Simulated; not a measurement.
# The series with 59 electrons, Th³¹⁺ to Lr⁴⁴⁺

What does a rising nuclear charge do to the levels of a fixed set of electrons? The series is run ion by ion, each ion in its NIST ground configuration.

Program: a radial shooting solver on a logarithmic mesh, Libxc functionals. Level of theory: scalar-relativistic Kohn-Sham, PBEsol, spin-unpolarised, spherical densities, point nucleus. These are calculated values, not measurements, unless marked.

**1. Starting point**

* electrons: 59
* ions: Th³¹⁺, Pa³²⁺, U³³⁺, Np³⁴⁺, Pu³⁵⁺, Am³⁶⁺, Cm³⁷⁺, Bk³⁸⁺, Cf³⁹⁺, Es⁴⁰⁺, Fm⁴¹⁺, Md⁴²⁺, No⁴³⁺, Lr⁴⁴⁺
* configuration: NIST ground configuration of each

In the logs a row gives level, spin channel, occupation and eigenvalue; Etot, Ekin, Encl (electron-nucleus), Eh (Hartree) and Exc are energies, all in hartree; err is the last residual, it the number of iterations.

**2. Th³¹⁺, [Kr] 4d10 4f13**

Settings of this run:

```text
Z 90
configuration [Kr] 4d10 4f13
relativity scalar-relativistic
functional pbe_sol,pbe_sol
spin unpolarised
nucleus point
c 137.035999084
```

Output:

```text
1s      1   2.0000       -4078.17731037
2s      1   2.0000        -783.92633090
2p      1   6.0000        -661.39011222
3s      1   2.0000        -221.13418073
3p      1   6.0000        -186.90208910
3d      1  10.0000        -156.39984202
4s      1   2.0000         -79.13327702
4p      1   6.0000         -67.75351384
4d      1  10.0000         -56.06687425
4f      1  13.0000         -43.68549239
Etot -25990.26235969612
Ekin 30389.288933577038
Encl -63575.01231308398
Eh 7607.149504135834
Exc -411.6884843250143
err 3.1226740449304677e-09
it 14
```

The top filled level is 4f, -1188.7 eV.

Sizes of the orbitals, from the radial functions (bohr):

| level | occupation | energy (eV) | <r> | outermost maximum (interpolated) | 90 % within | nodes |
| --- | --- | --- | --- | --- | --- | --- |
| 2p | 6 | -17997.3 | 0.05485 | 0.0424 | 0.0897 | 0 |
| 3s | 2 | -6017.4 | 0.1524 | 0.141 | 0.224 | 2 |
| 3p | 6 | -5085.9 | 0.1562 | 0.143 | 0.234 | 1 |
| 3d | 10 | -4255.9 | 0.1418 | 0.117 | 0.219 | 0 |
| 4s | 2 | -2153.3 | 0.3277 | 0.313 | 0.468 | 3 |
| 4p | 6 | -1843.7 | 0.3501 | 0.333 | 0.504 | 2 |
| 4d | 10 | -1525.7 | 0.3597 | 0.334 | 0.529 | 1 |
| 4f | 13 | -1188.7 | 0.3488 | 0.288 | 0.533 | 0 |

The radial density on a logarithmic grid:

| r (bohr) | 4πr²ρ (e/bohr) |
| --- | --- |
| 0.000707 | 12.40 |
| 0.00102 | 20.38 |
| 0.00147 | 32.63 |
| 0.00211 | 49.89 |
| 0.00305 | 73.05 |
| 0.00438 | 98.61 |
| 0.00633 | 120.7 |
| 0.00907 | 128.9 |
| 0.0131 | 120.6 |
| 0.0189 | 113.4 |
| 0.0271 | 135.6 |
| 0.0392 | 171.7 |
| 0.0562 | 160.6 |
| 0.0812 | 137.7 |
| 0.116 | 164.8 |
| 0.168 | 128.9 |
| 0.243 | 100.7 |
| 0.348 | 106.0 |
| 0.503 | 39.13 |
| 0.721 | 3.778 |
| 1.04 | 0.06188 |

**3. Pa³²⁺, [Kr] 4d10 4f13**

Input: that of step 2 with these lines changed.

```diff
@@ -1,2 +1,2 @@
-Z 90
+Z 91
 configuration [Kr] 4d10 4f13
```

Output:

```text
1s      1   2.0000       -4190.02915348
2s      1   2.0000        -809.39913952
2p      1   6.0000        -680.63606105
3s      1   2.0000        -229.61463700
3p      1   6.0000        -193.74623009
3d      1  10.0000        -162.33097683
4s      1   2.0000         -82.88681296
4p      1   6.0000         -70.96211162
4d      1  10.0000         -58.90813668
4f      1  13.0000         -46.21778746
Etot -26712.17628902613
Ekin 31378.832364428898
Encl -65408.15019784841
Eh 7735.670272831392
Exc -418.52872843800924
err 3.0664234112953383e-09
it 14
```

4f is the highest filled level (-1257.7 eV).

**4. U³³⁺, [Kr] 4d10 4f13**

Input: that of step 3 with these lines changed.

```diff
@@ -1,2 +1,2 @@
-Z 91
+Z 92
 configuration [Kr] 4d10 4f13
```

Output:

```text
1s      1   2.0000       -4304.20249764
2s      1   2.0000        -835.51831474
2p      1   6.0000        -700.21186990
3s      1   2.0000        -238.31957512
3p      1   6.0000        -200.73321762
3d      1  10.0000        -168.37976882
4s      1   2.0000         -86.74289862
4p      1   6.0000         -74.24645125
4d      1  10.0000         -61.81622014
4f      1  13.0000         -48.81444801
Etot -27447.009247022168
Ekin 32396.87090155668
Encl -67283.02426435496
Eh 7864.561647173576
Exc -425.4175313974654
err 3.0156749188399187e-09
it 14
```

The top filled level is 4f, -1328.3 eV.

**5. Np³⁴⁺, [Kr] 4d10 4f13**

Input: that of step 4 with these lines changed.

```diff
@@ -1,2 +1,2 @@
-Z 92
+Z 93
 configuration [Kr] 4d10 4f13
```

Output:

```text
1s      1   2.0000       -4420.75852174
2s      1   2.0000        -862.30286757
2p      1   6.0000        -720.11949640
3s      1   2.0000        -247.25414180
3p      1   6.0000        -207.86375283
3d      1  10.0000        -174.54621310
4s      1   2.0000         -90.70324029
4p      1   6.0000         -77.60677846
4d      1  10.0000         -64.79111093
4f      1  13.0000         -51.47535259
Etot -28194.97071557403
Ekin 33444.61514940063
Encl -69201.07265025607
Eh 7993.843985979234
Exc -432.35720069782315
err 2.9681529855099857e-09
it 14
```

The top filled level is 4f, -1400.7 eV.

**6. Pu³⁵⁺, [Kr] 4d10 4f13**

Input: that of step 5 with these lines changed.

```diff
@@ -1,2 +1,2 @@
-Z 93
+Z 94
 configuration [Kr] 4d10 4f13
```

Output:

```text
1s      1   2.0000       -4539.76190985
2s      1   2.0000        -889.77294676
2p      1   6.0000        -740.36093801
3s      1   2.0000        -256.42379731
3p      1   6.0000        -215.13856603
3d      1  10.0000        -180.83031803
4s      1   2.0000         -94.76965760
4p      1   6.0000         -81.04335888
4d      1  10.0000         -67.83280758
4f      1  13.0000         -54.20039188
Etot -28956.281168811627
Ekin 34523.369113672146
Encl -71163.83770178826
Eh 8123.537583774995
Exc -439.35016447050936
err 1.858690304852192e-08
it 13
```

Highest occupied level: 4f at -1474.9 eV.

**7. Am³⁶⁺, [Kr] 4d10 4f13**

Input: that of step 6 with these lines changed.

```diff
@@ -1,2 +1,2 @@
-Z 94
+Z 95
 configuration [Kr] 4d10 4f13
```

Output:

```text
1s      1   2.0000       -4661.28113052
2s      1   2.0000        -917.94992972
2p      1   6.0000        -760.93823051
3s      1   2.0000        -265.83433758
3p      1   6.0000        -222.55841542
3d      1  10.0000        -187.23210370
4s      1   2.0000         -98.94408931
4p      1   6.0000         -84.55647663
4d      1  10.0000         -70.94131957
4f      1  13.0000         -56.98946731
Etot -29731.172906906802
Ekin 35634.53993963127
Encl -73172.97664472272
Eh 8253.66278496461
Exc -446.3989867799699
err 1.8409779363522294e-08
it 13
```

The top filled level is 4f, -1550.8 eV.

**8. Cm³⁷⁺, [Kr] 4d10 4f13**

Input: that of step 7 with these lines changed.

```diff
@@ -1,2 +1,2 @@
-Z 95
+Z 96
 configuration [Kr] 4d10 4f13
```

Output:

```text
1s      1   2.0000       -4785.38874618
2s      1   2.0000        -946.85652323
2p      1   6.0000        -781.85344652
3s      1   2.0000        -275.49191890
3p      1   6.0000        -230.12408574
3d      1  10.0000        -193.75160044
4s      1   2.0000        -103.22860045
4p      1   6.0000         -88.14643315
4d      1  10.0000         -74.11666622
4f      1  13.0000         -59.84248996
Etot -30519.89098010611
Ekin 36779.64893630979
Encl -75230.2736239133
Eh 8384.24009174957
Exc -453.50638425217727
err 1.8236237047572283e-08
it 13
```

Highest occupied level: 4f at -1628.4 eV.

**9. Bk³⁸⁺, [Kr] 4d10 4f13**

Input: that of step 8 with these lines changed.

```diff
@@ -1,2 +1,2 @@
-Z 96
+Z 97
 configuration [Kr] 4d10 4f13
```

Output:

```text
1s      1   2.0000       -4912.16175659
2s      1   2.0000        -976.51687583
2p      1   6.0000        -803.10869408
3s      1   2.0000        -285.40308566
3p      1   6.0000        -237.83638723
3d      1  10.0000        -200.38884757
4s      1   2.0000        -107.62539022
4p      1   6.0000         -91.81354616
4d      1  10.0000         -77.35887565
4f      1  13.0000         -62.75937954
Etot -31322.694214862877
Ekin 37960.34410887772
Encl -77337.65334979001
Eh 8515.290270483758
Exc -460.6752444343427
err 1.8058413902988408e-08
it 13
```

The top filled level is 4f, -1707.8 eV.

**10. Cf³⁹⁺, [Kr] 4d10 4f13**

Input: that of step 9 with these lines changed.

```diff
@@ -1,2 +1,2 @@
-Z 97
+Z 98
 configuration [Kr] 4d10 4f13
```

Output:

```text
1s      1   2.0000       -5041.68198102
2s      1   2.0000       -1006.95670295
2p      1   6.0000        -824.70611524
3s      1   2.0000        -295.57480133
3p      1   6.0000        -245.69615460
3d      1  10.0000        -207.14389212
4s      1   2.0000        -112.13680120
4p      1   6.0000         -95.55814869
4d      1  10.0000         -80.66798392
4f      1  13.0000         -65.74006342
Etot -32139.85635585651
Ekin 39178.4144368042
Encl -79497.1966031495
Eh 8646.834456631455
Exc -467.908646142674
err 1.78692358565117e-08
it 13
```

The top filled level is 4f, -1788.9 eV.

**11. Es⁴⁰⁺, [Kr] 4d10 4f13**

Input: that of step 10 with these lines changed.

```diff
@@ -1,2 +1,2 @@
-Z 98
+Z 99
 configuration [Kr] 4d10 4f13
```

Output:

```text
1s      1   2.0000       -5174.03648453
2s      1   2.0000       -1038.20342683
2p      1   6.0000        -846.64788450
3s      1   2.0000        -306.01448324
3p      1   6.0000        -253.70424609
3d      1  10.0000        -214.01678777
4s      1   2.0000        -116.76532979
4p      1   6.0000         -99.38058836
4d      1  10.0000         -84.04403423
4f      1  13.0000         -68.78447589
Etot -32971.6673400415
Ekin 40435.80619682543
Encl -81711.15791568518
Eh 8778.894261030744
Exc -475.20988221249854
err 1.7675313415210477e-08
it 13
```

4f is the highest filled level (-1871.7 eV).

**12. Fm⁴¹⁺, [Kr] 4d10 4f13**

Input: that of step 11 with these lines changed.

```diff
@@ -1,2 +1,2 @@
-Z 99
+Z 100
 configuration [Kr] 4d10 4f13
```

Output:

```text
1s      1   2.0000       -5309.31805472
2s      1   2.0000       -1070.28633323
2p      1   6.0000        -868.93620715
3s      1   2.0000        -316.73004162
3p      1   6.0000        -261.86154258
3d      1  10.0000        -221.00759372
4s      1   2.0000        -121.51363805
4p      1   6.0000        -103.28122661
4d      1  10.0000         -87.48707622
4f      1  13.0000         -71.89255742
Etot -33818.43472168554
Ekin 41734.64168770955
Encl -83981.98580356014
Eh 8911.491879259742
Exc -482.58248509469877
err 1.7475170200354123e-08
it 13
```

4f is the highest filled level (-1956.3 eV).

**13. Md⁴²⁺, [Kr] 4d10 4f13**

Input: that of step 12 with these lines changed.

```diff
@@ -1,2 +1,2 @@
-Z 100
+Z 101
 configuration [Kr] 4d10 4f13
```

Output:

```text
1s      1   2.0000       -5447.62573652
2s      1   2.0000       -1103.23674756
2p      1   6.0000        -891.57331756
3s      1   2.0000        -327.72992347
3p      1   6.0000        -270.16894672
3d      1  10.0000        -228.11637364
4s      1   2.0000        -126.38456711
4p      1   6.0000        -107.26043814
4d      1  10.0000         -90.99716534
4f      1  13.0000         -75.06425400
Etot -34680.485270707126
Ekin 43077.24078604601
Encl -86312.3460069863
Eh 9044.65020605777
Exc -490.03025582459486
err 1.7262092409527204e-08
it 13
```

The top filled level is 4f, -2042.6 eV.

**14. No⁴³⁺, [Kr] 4d10 4f13**

Input: that of step 13 with these lines changed.

```diff
@@ -1,2 +1,2 @@
-Z 101
+Z 102
 configuration [Kr] 4d10 4f13
```

Output:

```text
1s      1   2.0000       -5589.06543368
2s      1   2.0000       -1137.08823313
2p      1   6.0000        -914.56147717
3s      1   2.0000        -339.02316202
3p      1   6.0000        -278.62738206
3d      1  10.0000        -235.34319467
4s      1   2.0000        -131.38115246
4p      1   6.0000        -111.31861027
4d      1  10.0000         -94.57436225
4f      1  13.0000         -78.29951657
Etot -35558.166770670025
Ekin 44466.145851140005
Encl -88705.14828168708
Eh 9178.39295686364
Exc -497.5572969865807
err 1.7056276812018457e-08
it 13
```

The top filled level is 4f, -2130.6 eV.

**15. Lr⁴⁴⁺, [Kr] 4d10 4f13**

Input: that of step 14 with these lines changed.

```diff
@@ -1,2 +1,2 @@
-Z 102
+Z 103
 configuration [Kr] 4d10 4f13
```

Output:

```text
1s      1   2.0000       -5733.75058762
2s      1   2.0000       -1171.87681537
2p      1   6.0000        -937.90297229
3s      1   2.0000        -350.61943256
3p      1   6.0000        -287.23779218
3d      1  10.0000        -242.68812638
4s      1   2.0000        -136.50664110
4p      1   6.0000        -115.45614246
4d      1  10.0000         -98.21873224
4f      1  13.0000         -81.59830050
Etot -36451.85004777508
Ekin 45904.15061738834
Encl -91163.57741347387
Eh 9312.744798738902
Exc -505.1680504284478
err 1.6848270222226925e-08
it 13
```

Highest occupied level: 4f at -2220.4 eV.

**16. What came out**

```
  ion  E (hartree)  ε(3d) (eV)  ε(4s) (eV)  ε(4p) (eV)  ε(4d) (eV)  ε(4f) (eV)  <r>(4f) (bohr)
Th³¹⁺  -25990.2624     -4255.9     -2153.3     -1843.7     -1525.7     -1188.7          0.3488
Pa³²⁺  -26712.1763     -4417.3     -2255.5     -1931.0     -1603.0     -1257.7          0.3415
 U³³⁺  -27447.0092     -4581.8     -2360.4     -2020.3     -1682.1     -1328.3          0.3345
Np³⁴⁺  -28194.9707     -4749.6     -2468.2     -2111.8     -1763.1     -1400.7          0.3278
Pu³⁵⁺  -28956.2812     -4920.6     -2578.8     -2205.3     -1845.8     -1474.9          0.3215
Am³⁶⁺  -29731.1729     -5094.8     -2692.4     -2300.9     -1930.4     -1550.8          0.3153
Cm³⁷⁺  -30519.8910     -5272.2     -2809.0     -2398.6     -2016.8     -1628.4          0.3095
Bk³⁸⁺  -31322.6942     -5452.9     -2928.6     -2498.4     -2105.0     -1707.8          0.3038
Cf³⁹⁺  -32139.8564     -5636.7     -3051.4     -2600.3     -2195.1     -1788.9          0.2984
Es⁴⁰⁺  -32971.6673     -5823.7     -3177.3     -2704.3     -2287.0     -1871.7          0.2932
Fm⁴¹⁺  -33818.4347     -6013.9     -3306.6     -2810.4     -2380.6     -1956.3          0.2881
Md⁴²⁺  -34680.4853     -6207.4     -3439.1     -2918.7     -2476.2     -2042.6          0.2833
No⁴³⁺  -35558.1668     -6404.0     -3575.1     -3029.1     -2573.5     -2130.6          0.2786
Lr⁴⁴⁺  -36451.8500     -6603.9     -3714.5     -3141.7     -2672.7     -2220.4          0.2740
```

From Th³¹⁺ to Lr⁴⁴⁺ the 4f level deepens by a factor 1.87 and shrinks by a factor 1.27. The order of these tabulated levels, which need not hold every outer shell, does not change along the series.

Run times: 14 timed runs behind this took 0.12 to 0.17 s of wall time each (median 0.13 s), on one thread (processor not recorded).
